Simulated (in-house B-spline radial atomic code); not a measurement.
**Lr⁹⁰⁺: excited configurations**

Wanted: excitation energies of Lr⁹⁰⁺ as differences of total energies (ΔSCF).

The numbers are computed with in-house B-spline radial atomic code version 1 (Dirac-Hartree-Fock, average of configuration, Fermi nucleus, basis-set limit), except any that are marked as measured or tabulated.

## Step 1: The atom as given

| Property | Result |
| --- | --- |
| element | lawrencium (Z = 103) |
| charge | +90 |
| electrons | 13 |
| configuration | [Ne] 3s2 3p1 |
| Hamiltonian | Dirac-Coulomb |
| nucleus | Fermi, rms radius 5.947 fm |

The outer shells:

[Ne] 3s2 3p1
```
[Ne] core
3s [↑↓]
3p [↑ ][  ][  ]
```

The boxes draw the filling by Hund's rule, which heavy ions in jj coupling don't follow; these runs average over all states of the configuration.

Settings, as recorded:

```ini
Z = 103
electrons = 13.0
configuration = [Ne] 3s2 3p1
hamiltonian = dirac
method = hf
spin_polarised = False
nucleus = fermi
rms_radius = 5.946506266393366
mass_number = 266
atomic_mass = 266.119874
speed_of_light = 137.035999084
```

From the earlier run of the reference: total energy -25544.286925 hartree. Levels, eight at most:

| orbital | occupation | energy (eV) | <r> (bohr) |
| --- | --- | --- | --- |
| 1s1/2 | 2 | -163895.3 | 0.01142 |
| 2s1/2 | 2 | -39533.6 | 0.04649 |
| 2p1/2 | 2 | -38666.2 | 0.03695 |
| 2p3/2 | 4 | -31660.1 | 0.04837 |
| 3s1/2 | 2 | -15890.6 | 0.1157 |
| 3p1/2 | 0.333333 | -15617.4 | 0.1070 |
| 3p3/2 | 0.666667 | -13693.3 | 0.1240 |

## Step 2: Configuration [Ne] 3s2 7g1

Settings: those of step 1 with these lines changed.

```diff
@@ -2,3 +2,3 @@
 electrons = 13.0
-configuration = [Ne] 3s2 3p1
+configuration = [Ne] 3s2 7g1
 hamiltonian = dirac
```

From the run's result record (rounded, not every field):

```text
{
  "status": "converged",
  "iterations": 7,
  "energy [hartree]": {"total": -25102.6831458, "kinetic": 35800.7431589, "nuclear": -62211.9164645, "coulomb": 1538.59312616, "exact_exchange": -230.102966371},
  "breit [hartree]": {"gaunt": 46.1278, "retardation": -3.796855, "frequency_dependence": -1.322342},
  "qed [hartree]": {"self_energy": 54.87482, "uehling": -16.83914, "wichmann_kroll": 1.00146},
  "recoil [hartree]": 0.03596101,
  "total_with_corrections [hartree]": -25022.6014429,
  "orbitals [hartree, bohr; first row names the columns]": [
    ["name", "occ", "eps", "<r>"],
    ["1s1/2", 2.0, -6032.9868, 0.01142],
    ["2s1/2", 2.0, -1460.7861, 0.046456],
    ["2p1/2", 2.0, -1429.2335, 0.03692],
    ["2p3/2", 4.0, -1171.2641, 0.048316],
    ["3s1/2", 2.0, -588.97816, 0.11538],
    ["7g7/2", 0.44444, -85.321049, 0.68848],
    ["7g9/2", 0.55556, -85.045249, 0.6913]
  ],
  "sum_r [bohr^k]": {"-1": 604.3834, "1": 1.303667, "2": 0.5902064},
  "energy_minus_base [hartree]": 441.603779,
  "energy_minus_base_with_corrections [hartree]": 440.610839
}
```

Run time: 0.32 s. Hardware: 1 thread, shared host.

energy_minus_base is the energy less that of the reference run.

## Step 3: Run with [Ne] 3s1 3p1 3d1

Settings: those of step 2 with these lines changed.

```diff
@@ -2,3 +2,3 @@
 electrons = 13.0
-configuration = [Ne] 3s2 7g1
+configuration = [Ne] 3s1 3p1 3d1
 hamiltonian = dirac
```

Results of the run:

```text
{
  "status": "converged",
  "iterations": 7,
  "energy [hartree]": {"total": -25442.5481143, "kinetic": 36003.6687094, "nuclear": -62849.3822073, "coulomb": 1628.07057137, "exact_exchange": -224.905187827},
  "breit [hartree]": {"gaunt": 46.74437, "retardation": -3.960358, "frequency_dependence": -1.39752},
  "qed [hartree]": {"self_energy": 54.0418, "uehling": -16.53794, "wichmann_kroll": 0.9854204},
  "recoil [hartree]": 0.03511506,
  "total_with_corrections [hartree]": -25362.6372239,
  "orbitals [hartree, bohr; first row names the columns]": [
    ["name", "occ", "eps", "<r>"],
    ["1s1/2", 2.0, -6024.1034, 0.01142],
    ["2s1/2", 2.0, -1452.1577, 0.046519],
    ["2p1/2", 2.0, -1420.8749, 0.036942],
    ["2p3/2", 4.0, -1163.1496, 0.048363],
    ["3s1/2", 1.0, -584.1022, 0.11567],
    ["3p1/2", 0.33333, -573.32768, 0.10701],
    ["3p3/2", 0.66667, -502.60303, 0.12412],
    ["3d3/2", 0.4, -490.6817, 0.10483],
    ["3d5/2", 0.6, -476.59892, 0.10968]
  ],
  "sum_r [bohr^k]": {"-1": 610.5645, "1": 0.7250461, "2": 0.0658051},
  "energy_minus_base [hartree]": 101.738811,
  "energy_minus_base_with_corrections [hartree]": 100.575058
}
```

It took 0.33 s on 1 thread, shared host.

## Step 4: [Ne] 3s2 7p1

Settings: those of step 3 with these lines changed.

```diff
@@ -2,3 +2,3 @@
 electrons = 13.0
-configuration = [Ne] 3s1 3p1 3d1
+configuration = [Ne] 3s2 7p1
 hamiltonian = dirac
```

Results of the run:

```text
{
  "status": "converged",
  "iterations": 7,
  "energy [hartree]": {"total": -25107.5710073, "kinetic": 35814.214385, "nuclear": -62230.3162007, "coulomb": 1538.75212878, "exact_exchange": -230.221320416},
  "breit [hartree]": {"gaunt": 46.20068, "retardation": -3.809766, "frequency_dependence": -1.32622},
  "qed [hartree]": {"self_energy": 54.88716, "uehling": -16.84076, "wichmann_kroll": 1.001589},
  "recoil [hartree]": 0.03590616,
  "total_with_corrections [hartree]": -25027.4224142,
  "orbitals [hartree, bohr; first row names the columns]": [
    ["name", "occ", "eps", "<r>"],
    ["1s1/2", 2.0, -6032.8549, 0.01142],
    ["2s1/2", 2.0, -1460.7861, 0.046458],
    ["2p1/2", 2.0, -1429.2092, 0.036922],
    ["2p3/2", 4.0, -1171.2736, 0.048319],
    ["3s1/2", 2.0, -589.09478, 0.11539],
    ["7p1/2", 0.33333, -93.376993, 0.71832],
    ["7p3/2", 0.66667, -88.395101, 0.7596]
  ],
  "sum_r [bohr^k]": {"-1": 604.562, "1": 1.35949, "2": 0.6752216},
  "energy_minus_base [hartree]": 436.715917,
  "energy_minus_base_with_corrections [hartree]": 435.789868
}
```

It took 0.23 s on 1 thread, shared host.

## Step 5: [He] 2s2 2p5 3s2 3p1 3d1

Settings: those of step 4 with these lines changed.

```diff
@@ -2,3 +2,3 @@
 electrons = 13.0
-configuration = [Ne] 3s2 7p1
+configuration = [He] 2s2 2p5 3s2 3p1 3d1
 hamiltonian = dirac
```

Results of the run:

```text
{
  "status": "converged",
  "iterations": 7,
  "energy [hartree]": {"total": -24780.0147821, "kinetic": 35287.3615813, "nuclear": -61368.6766654, "coulomb": 1508.6560603, "exact_exchange": -207.355758313},
  "breit [hartree]": {"gaunt": 43.46944, "retardation": -3.588128, "frequency_dependence": -1.159124},
  "qed [hartree]": {"self_energy": 54.57345, "uehling": -16.79402, "wichmann_kroll": 0.9977175},
  "recoil [hartree]": 0.03621671,
  "total_with_corrections [hartree]": -24702.4792267,
  "orbitals [hartree, bohr; first row names the columns]": [
    ["name", "occ", "eps", "<r>"],
    ["1s1/2", 2.0, -6039.6389, 0.011415],
    ["2s1/2", 2.0, -1460.3028, 0.046367],
    ["2p1/2", 1.6667, -1431.2798, 0.03681],
    ["2p3/2", 3.3333, -1172.0462, 0.048161],
    ["3s1/2", 2.0, -586.2937, 0.11529],
    ["3p1/2", 0.33333, -576.71217, 0.10654],
    ["3p3/2", 0.66667, -505.34697, 0.12358],
    ["3d3/2", 0.4, -493.49339, 0.10422],
    ["3d5/2", 0.6, -479.04039, 0.10912]
  ],
  "sum_r [bohr^k]": {"-1": 596.196, "1": 0.7931018, "2": 0.07814338},
  "energy_minus_base [hartree]": 764.272143,
  "energy_minus_base_with_corrections [hartree]": 760.733055
}
```

It took 0.34 s on 1 thread, shared host.

## Step 6: Configuration [Ne] 3s1 3p1 7s1

Settings: those of step 5 with these lines changed.

```diff
@@ -2,3 +2,3 @@
 electrons = 13.0
-configuration = [He] 2s2 2p5 3s2 3p1 3d1
+configuration = [Ne] 3s1 3p1 7s1
 hamiltonian = dirac
```

Results of the run:

```text
{
  "status": "converged",
  "iterations": 11,
  "energy [hartree]": {"total": -25054.5061342, "kinetic": 35616.5636036, "nuclear": -61978.8244154, "coulomb": 1530.1932, "exact_exchange": -222.438522452},
  "breit [hartree]": {"gaunt": 46.30979, "retardation": -3.85799, "frequency_dependence": -1.39107},
  "qed [hartree]": {"self_energy": 54.10659, "uehling": -16.56445, "wichmann_kroll": 0.986884},
  "recoil [hartree]": 0.03512545,
  "total_with_corrections [hartree]": -24974.8812583,
  "orbitals [hartree, bohr; first row names the columns]": [
    ["name", "occ", "eps", "<r>"],
    ["1s1/2", 2.0, -6032.8301, 0.011421],
    ["2s1/2", 2.0, -1460.481, 0.046493],
    ["2p1/2", 2.0, -1429.3349, 0.03692],
    ["2p3/2", 4.0, -1171.3581, 0.048317],
    ["3s1/2", 1.0, -589.04173, 0.11594],
    ["3p1/2", 0.33333, -579.38976, 0.10665],
    ["3p3/2", 0.66667, -508.13441, 0.12365],
    ["7s1/2", 1.0, -95.099143, 0.72254]
  ],
  "sum_r [bohr^k]": {"-1": 602.1132, "1": 1.339392, "2": 0.6368803},
  "energy_minus_base [hartree]": 489.780791,
  "energy_minus_base_with_corrections [hartree]": 488.331023
}
```

Wall time 0.38 s (1 thread, shared host).

## Step 7: Energies above the reference

| net move | configuration | energy above the reference (eV) | with Breit, QED, recoil (eV) | largest <r> (bohr) |
| --- | --- | --- | --- | --- |
| 3s → 3d | [Ne] 3s1 3p1 3d1 | 2768.45 | 2736.79 | 0.124 |
| 3p → 7p | [Ne] 3s2 7p1 | 11883.6 | 11858.4 | 0.760 |
| 3p → 7g | [Ne] 3s2 7g1 | 12016.7 | 11989.6 | 0.691 |
| 3s → 7s | [Ne] 3s1 3p1 7s1 | 13327.6 | 13288.2 | 0.723 |
| 2p → 3d | [He] 2s2 2p5 3s2 3p1 3d1 | 20796.9 | 20700.6 | 0.124 |

Quantum defects of the promoted electron, δ = n − ζ/√(−2ε) with ζ = 91 and ε its orbital energy in hartree:

| promotion | δ |
| --- | --- |
| 3p → 7p | 0.219 |
| 3p → 7g | 0.027 |
| 3s → 7s | 0.402 |

At the bottom stands 3s → 3d (2768.45 eV), at the top 2p → 3d (20796.9 eV). Of those tabulated, the defect is largest for 7s (0.40) and least for 7g (0.03); at this charge much of the defect is relativistic. Two partly filled shells share a symmetry and can mix in the average, which may lower the energy, for: 3s → 7s; 2p → 3d. These are averages over configurations, without correlation, not spectroscopic levels.
